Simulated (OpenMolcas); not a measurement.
# Ir²⁺ among point charges: CASSCF and CASPT2 levels and susceptibility

How does a field of 6 point charges split the states of Ir²⁺, and what χT follows?

Method: state-averaged CASSCF and CASPT2, spin-orbit coupling by RASSI with atomic mean-field integrals. Code: OpenMolcas 26.06.

**1. What is computed**

```
Species                           : Ir²⁺ (iridium, Z = 77, 75 electrons)
Basis                             : ANO-RCC-VDZP [7s6p4d2f], 59 functions
Scalar Hamiltonian                : DKH2, point nucleus
Inactive shells                   : 1s 2s 2p 3s 3p 3d 4s 4p 4d 4f 5s 5p
Active space                      : 7 electrons in 5 orbitals (5d)
Some configurations of this space : 5d7
Orbitals                          : optimised for each spin and parity, averaged over all roots
```

Outer shells as boxes (Hund's rule):

5d7
```
5d [↑↓][↑↓][↑ ][↑ ][↑ ]
```

The ion sits among 6 point charges of -1.36 e arranged as an octahedron (Oh), 1.82 Å from the ion.

The work runs as a chain of OpenMolcas steps in one folder; each step below is one input file. Labels, J, g values, rates, χT and fits are worked out afterwards by a script from the matrices that RASSI stores. The input lists half of the charges; inversion (Group=XYZ) makes the rest.

**2. GATEWAY and SEWARD: basis and integrals**

File a.inp:

```
&GATEWAY
Coord
1

Ir 0.0 0.0 0.0
Basis=ANO-RCC-VDZP
Group=XYZ
NoMove
AngMom=0.0 0.0 0.0
AMFI
XField
3 Angstrom 0
1.820000 0.000000 0.000000 -1.360000
0.000000 1.820000 0.000000 -1.360000
0.000000 0.000000 1.820000 -1.360000
&SEWARD
```

Command:

```
OMP_NUM_THREADS=1 MOLCAS_MEM=1689 MOLCAS_PROJECT=a pymolcas a.inp > a.log
```

What it wrote:

```text
Basis set label: IR.ANO-RCC...7S6P4D2F.

      Electronic valence basis set:
      ------------------
      Associated Effective Charge  77.000000 au
      Associated Actual Charge     77.000000 au
      Nuclear Model: Point charge

      Shell  nPrim  nBasis  Cartesian Spherical Contaminant
         s      24       7        X
         p      21       6        X
         d      15       4                 X
         f      11       2                 X
                  Relativistic Douglas-Kroll-Hess integrals:
                    - DKH order of Hamiltonian: 2
                    - DKH order of Properties : 0
                  Atomic mean-field integrals
```

**3. CASSCF: quartets of even parity, 10 roots**

File a.inp:

```
&RASSCF
FileOrb=start.orb
Symmetry=1
Spin=4
nActEl=7 0 0
Inactive=15 19
Ras2=5 0
CIRoot=10 10 1
SDav=10
CIMx=300
Iter=120 100
PrWF=0.3
OrbListing=Nothing
MaxOrb=0
>>> COPY $Project.JobIph JOB001
```

Command:

```
OMP_NUM_THREADS=1 MOLCAS_MEM=1689 MOLCAS_PROJECT=a pymolcas a.inp > a.log
```

start.orb holds the contracted functions of the basis, ordered by shell, or the orbitals of the step before.

What it wrote, shortened:

```text
[...]
      Number of active orbitals                  5
[...]
      Spin quantum number                      1.5
[...]
      Active orbitals                            5   0
[...]
      Number of CSFs                            10
      Number of root(s) required                10
[...]
      Convergence after  8 iterations
[...]
      Natural orbitals and occupation numbers for root  1
      sym 1:   1.034902   1.965098   1.000000   1.965098   1.034902
      Natural orbitals and occupation numbers for root  2
      sym 1:   1.991190   1.991190   1.000000   1.008810   1.008810
      Natural orbitals and occupation numbers for root  3
      sym 1:   1.008758   1.991242   1.000000   1.991242   1.008758
::    RASSCF root number  1 Total energy: -17814.64753805
::    RASSCF root number  2 Total energy: -17814.64753805
::    RASSCF root number  3 Total energy: -17814.64753805
[...]
::    RASSCF root number  7 Total energy: -17814.53196704
::    RASSCF root number  8 Total energy: -17814.53196704
::    RASSCF root number  9 Total energy: -17814.53196704
::    RASSCF root number 10 Total energy: -17814.50351269
```

**4. Reference wave functions, doublets of even parity, 40 roots**

File a.inp:

```
&RASSCF
FileOrb=start.orb
Symmetry=1
Spin=2
nActEl=7 0 0
Inactive=15 19
Ras2=5 0
CIRoot=40 40 1
SDav=40
CIMx=300
Iter=120 100
PrWF=0.3
OrbListing=Nothing
MaxOrb=0
>>> COPY $Project.JobIph JOB002
```

What it wrote, shortened:

```text
[...]
      Number of active orbitals                  5
[...]
      Spin quantum number                      0.5
[...]
      Active orbitals                            5   0
[...]
      Number of CSFs                            40
      Number of root(s) required                40
[...]
      Convergence after  7 iterations
[...]
      Natural orbitals and occupation numbers for root  1
      sym 1:   1.986246   1.970899   1.001713   1.984512   0.056630
      Natural orbitals and occupation numbers for root  2
      sym 1:   1.990205   1.974859   0.056630   1.976593   1.001713
      Natural orbitals and occupation numbers for root  3
      sym 1:   1.977714   1.023455   1.001783   1.987079   1.009969
::    RASSCF root number  1 Total energy: -17814.64064442
::    RASSCF root number  2 Total energy: -17814.64064442
::    RASSCF root number  3 Total energy: -17814.58441659
[...]
::    RASSCF root number 27 Total energy: -17814.47387281
::    RASSCF root number 28 Total energy: -17814.47387281
::    RASSCF root number 29 Total energy: -17814.47387281
::    RASSCF root number 30 Total energy: -17814.45132376
```

**5. State interaction with spin-orbit coupling**

File a.inp:

```
&RASSI
NrOfJobIphs=2 10 40
1 2 3 4 5 6 7 8 9 10
1 2 3 4 5 6 7 8 9 10 11 12 13 14 15 16 17 18 19 20 21 22 23 24 25 26 27
28 29 30 31 32 33 34 35 36 37 38 39 40
IphNames
JOB001
JOB002
EJob
SpinOrbit
DIPRint=1.0
SOCoupling=1000.0
Subsets=2
Property=9
'ANGMOM' 1 'ANGMOM' 2 'ANGMOM' 3 'MLTPL  1' 1 'MLTPL  1' 2 'MLTPL  1' 3
'AMFI' 1 'AMFI' 2 'AMFI' 3
SOProperty=3
'ANGMOM' 1 'ANGMOM' 2 'ANGMOM' 3
```

Command:

```
OMP_NUM_THREADS=1 MOLCAS_MEM=1689 MOLCAS_PROJECT=a pymolcas a.inp > a.log
```

What it wrote, shortened:

```text
SPIN-FREE ENERGIES:
  (Shifted by EMIN (a.u.) =     -17814.6475380473)
 SF State       Relative EMIN(au)   Rel lowest level(eV)    D:o, cm**(-1)      L_eff
     1             0.0000000000        0.0000000000              0.0000         2.9
     2             0.0000000000        0.0000000000              0.0000         2.9
     3             0.0000000000        0.0000000000              0.0000         2.9
    11             0.0068936238        0.1875850594           1512.9755         3.9
    12             0.0068936238        0.1875850594           1512.9755         3.9
    13             0.0631214568        1.7176223423          13853.5585         4.5
    14             0.0631214568        1.7176223423          13853.5585         4.5
    15             0.0631214568        1.7176223423          13853.5585         4.5
     4             0.0676836318        1.8417654476          14854.8401         3.0
     5             0.0676836318        1.8417654476          14854.8401         3.0
[...]
Eigenvalues of complex Hamiltonian:
   -----------------------------------
  (Shifted by EMIN (a.u.) =     -17814.6475380473)
 SO State       Relative EMIN(au)   Rel lowest level(eV)    D:o, cm**(-1)     J-value
     1            -0.0272909122        0.0000000002              0.0000         3.2
     2            -0.0272909122        0.0000000000              0.0000         3.1
     3            -0.0272909122        0.0000000000              0.0000         3.1
     4            -0.0272909122        0.0000000002              0.0000         3.2
     5            -0.0261309557        0.0315640235            254.5810         3.4
     6            -0.0261309557        0.0315640235            254.5810         3.4
     7            -0.0145476104        0.3467629065           2796.8315         2.6
     8            -0.0145476104        0.3467629065           2796.8315         2.6
     9            -0.0145476104        0.3467629065           2796.8315         3.5
    10            -0.0145476104        0.3467629065           2796.8315         3.5
    11             0.0069108687        0.9306778700           7506.4233         2.3
[...]
```

Time for these steps: 11 s (1 thread of Arm Neoverse V1, shared host).

Spin-free states, with their symmetry labels:

| state | degeneracy | E (cm-1) | free-ion L (%) |
| --- | --- | --- | --- |
| 4T1 | 3 | 0 | F (93) |
| 2E | 2 | 1513 | G (44) |
| 2T1 | 3 | 13854 | H (50) |
| 4T2 | 3 | 14855 | F (100) |
| 2T2 | 3 | 15269 | G (59) |
| 2T1 | 3 | 19339 | P (60) |
| 4T1 | 3 | 25365 | P (93) |
| 2A1 | 1 | 27097 | G (100) |
| 2T2 | 3 | 27976 | H (58) |
| 2T1 | 3 | 30201 | H (63) |
| 4A2 | 1 | 31610 | F (100) |
| 2E | 2 | 31756 | H (51) |
| 2T2 | 3 | 35527 | D (72) |
| 2T1 | 3 | 37627 | F (47) |
| 2T2 | 3 | 38115 | F (75) |
| 2A2 | 1 | 43064 | F (100) |
| 2E | 2 | 43281 | G (54) |
| 2T1 | 3 | 48901 | F (37) |
| 2E | 2 | 59962 | D (95) |
| 2T2 | 3 | 64597 | D (78) |

With spin-orbit coupling:

```csv
E (cm-1),Degeneracy,Label,2S+1,g
0.0,4,Γ8,4,
254.6,2,Γ6,4,4.68 4.68 4.68
2797,4,Γ8,4,
7506,2,Γ7,4,0.54 0.54 0.54
10561,4,Γ8,4,
13774,4,Γ8,2,
17913,2,Γ6,4,2.45 2.45 2.45
18059,4,Γ8,2,
18083,2,Γ7,2,0.47 0.47 0.47
20497,4,Γ8,4,
20790,4,Γ8,2,
22348,2,Γ6,2,2.39 2.39 2.39
24566,2,Γ7,4,0.48 0.48 0.48
25075,2,Γ6,2,0.98 0.98 0.98
25939,4,Γ8,2,
28592,2,Γ7,4,1.01 1.01 1.01
29039,4,Γ8,4,
31643,2,Γ6,2,2.39 2.39 2.39
32273,4,Γ8,4,
33587,4,Γ8,2,
34334,2,Γ7,2,1.85 1.85 1.85
35773,2,Γ6,2,0.26 0.26 0.26
36620,4,Γ8,2,
37347,4,Γ8,2,
```

Principal g values are given for doublets only; a zero marks a field direction without first-order Zeeman splitting.

Powder χT (cm³ K/mol): 1.35 at 2 K, 1.36 at 5 K, 1.37 at 10 K, 1.40 at 20 K, 1.49 at 50 K, 1.65 at 100 K, 1.79 at 150 K, 1.90 at 200 K, 1.99 at 250 K, 2.07 at 300 K.

A ligand-field fit to the states below 45000 cm-1 gives 10Dq = 15518 cm-1, B = 791 cm-1 and C = 3246 cm-1 (C/B = 4.10), with a deviation of 433 cm-1.

**6. CASPT2: IPEA 0.25, imaginary shift 0.1 (closed shells correlated: 5s 5p)**

File a.inp:

```
>>> COPY JOB001 $Project.JobIph
&CASPT2
Multistate=10 1 2 3 4 5 6 7 8 9 10
NoMult
Frozen=14 16
IPEA=0.25
Imaginary=0.1
MaxIter=60
WThr=0.0 0.3 0.05
PrWF=0.5
NoMix
>>> COPY JOB002 $Project.JobIph
&CASPT2
Multistate=40 1 2 3 4 5 6 7 8 9 10 11 12 13 14 15 16 17 18 19 20 21 22
23 24 25 26 27 28 29 30 31 32 33 34 35 36 37 38 39 40
NoMult
Frozen=14 16
IPEA=0.25
Imaginary=0.1
MaxIter=60
WThr=0.0 0.3 0.05
PrWF=0.5
NoMix
```

Command:

```
OMP_NUM_THREADS=1 MOLCAS_MEM=1689 MOLCAS_PROJECT=a pymolcas a.inp > a.log
```

What it wrote, shortened:

```text
[...]
      Active orbitals                            5   0
[...]
      E2 (Variational):          -0.2690289199
      Total energy:          -17814.9165669672
[...]
::    CASPT2 Root  1     Total energy: -17814.91656697
::    CASPT2 Root  2     Total energy: -17814.91616356
[...]
::    CASPT2 Root 27     Total energy: -17814.75296597
::    CASPT2 Root 28     Total energy: -17814.75287719
::    CASPT2 Root 29     Total energy: -17814.75301616
::    CASPT2 Root 30     Total energy: -17814.73034596
```

This run: 4.7 s of run time, 1 thread of Arm Neoverse V1, shared host.

SS-CASPT2: lowest energy less the reference's lowest, -0.2700 hartree; reference weights 0.926 to 0.941.

States without spin-orbit coupling:

| state | degeneracy | E (cm-1) | free-ion L (%) |
| --- | --- | --- | --- |
| 2E | 2 | 0 | G (44) |
| 4T1 | 3 | 281 | F (93) |
| 2T1 | 3 | 13195 | H (50) |
| 2T2 | 3 | 14758 | G (59) |
| 4T2 | 3 | 16533 | F (100) |
| 2T1 | 3 | 17165 | P (60) |
| 4T1 | 3 | 24845 | P (93) |
| 2A1 | 1 | 27146 | G (100) |
| 2T2 | 3 | 27619 | H (58) |
| 2T1 | 3 | 30496 | H (63) |
| 2E | 2 | 31318 | H (51) |
| 2T2 | 3 | 33773 | D (72) |
| 4A2 | 1 | 34550 | F (100) |
| 2T2 | 3 | 36131 | F (75) |
| 2T1 | 3 | 37235 | F (47) |
| 2A2 | 1 | 41093 | F (100) |
| 2E | 2 | 43797 | G (54) |
| 2T1 | 3 | 48849 | F (37) |
| 2E | 2 | 56513 | D (95) |
| 2T2 | 3 | 61878 | D (78) |

With spin-orbit coupling:

| E (cm-1) | Degeneracy | Label | 2S+1 | g |
| --- | --- | --- | --- | --- |
| 0 | 4 | Γ8 | 2 |  |
| 1010 | 2 | Γ6 | 4 | 4.66 4.66 4.66 |
| 3400 | 4 | Γ8 | 4 |  |
| 8260 | 2 | Γ7 | 4 | 0.61 0.61 0.61 |
| 10690 | 4 | Γ8 | 4 |  |
| 14090 | 4 | Γ8 | 2 |  |
| 18230 | 4 | Γ8 | 2 |  |
| 18740 | 2 | Γ6 | 2 | 2.22 2.22 2.22 |
| 18750 | 2 | Γ7 | 2 | 0.03 0.03 0.03 |
| 20340 | 4 | Γ8 | 2 |  |
| 22030 | 4 | Γ8 | 4 |  |
| 23450 | 2 | Γ6 | 4 | 2.56 2.56 2.56 |
| 23790 | 2 | Γ6 | 2 | 0.87 0.87 0.87 |
| 25690 | 2 | Γ7 | 4 | 0.63 0.63 0.63 |
| 26670 | 4 | Γ8 | 4 |  |
| 28650 | 2 | Γ7 | 4 | 0.68 0.68 0.68 |
| 29220 | 4 | Γ8 | 4 |  |
| 31960 | 2 | Γ6 | 2 | 2.43 2.43 2.43 |
| 32500 | 4 | Γ8 | 4 |  |
| 33950 | 4 | Γ8 | 2 |  |
| 34350 | 2 | Γ7 | 2 | 1.91 1.91 1.91 |
| 36070 | 2 | Γ6 | 2 | 1.15 1.15 1.15 |
| 36930 | 4 | Γ8 | 2 |  |
| 37700 | 4 | Γ8 | 2 |  |

Powder χT (cm³ K/mol): 1.15 at 2 K, 1.16 at 5 K, 1.16 at 10 K, 1.17 at 20 K, 1.19 at 50 K, 1.24 at 100 K, 1.28 at 150 K, 1.32 at 200 K, 1.36 at 250 K, 1.41 at 300 K.

A ligand-field fit to the states below 45000 cm-1 gives 10Dq = 16482 cm-1, B = 650 cm-1 and C = 3122 cm-1 (C/B = 4.81), with a deviation of 605 cm-1.

**7. The methods side by side**

A. CASSCF
B. SS-CASPT2, IPEA 0.25, imaginary shift 0.1 (closed shells correlated: 5s 5p)

| method | ground state | first state of that spin (cm-1) | first gap with spin-orbit (cm-1) | χT at 300 K |
| --- | --- | --- | --- | --- |
| A | 4T1 | 4T2 14850 | 254.6 | 2.07 |
| B | 2E | 2T1 13200 | 1013.7 | 1.41 |

**8. What came out**

| quantity | value |
| --- | --- |
| method | SS-CASPT2, IPEA 0.25, imaginary shift 0.1 (closed shells correlated: 5s 5p) |
| spin-free ground state | 2E, 2-fold in its orbital part |
| first state of the same spin within the active space | 2T1 at 13200 cm⁻¹ |
| lowest level | 4-fold Γ8 |
| next level | 1013.7 cm⁻¹ |
| χT at 300 K | 1.41 cm³ K/mol |
| effective moment at 300 K | 3.35 μB |

Cost by method:

| method | time of its own steps | time with the reference |
| --- | --- | --- |
| A. CASSCF | 11 s | 11 s |
| B. SS-CASPT2, IPEA 0.25, imaginary shift 0.1, +5s 5p | 4.7 s | 16 s |

Times are of one thread on a shared host.

A ligand-field fit to the states below 45000 cm-1 gives 10Dq = 16482 cm-1, B = 650 cm-1 and C = 3122 cm-1 (C/B = 4.81), with a deviation of 605 cm-1. CASPT2 does not keep the components of a term degenerate, and the means are used. An orbital doublet at a regular site is open to a Jahn-Teller distortion, which this geometry leaves out. The field of point charges can differ much from that of real complexes. With metal d orbitals alone active, the gaps between spin states are rough; where two lie within a few thousand cm-1, their order is open. This is an electrostatic model: the charges have no orbitals.
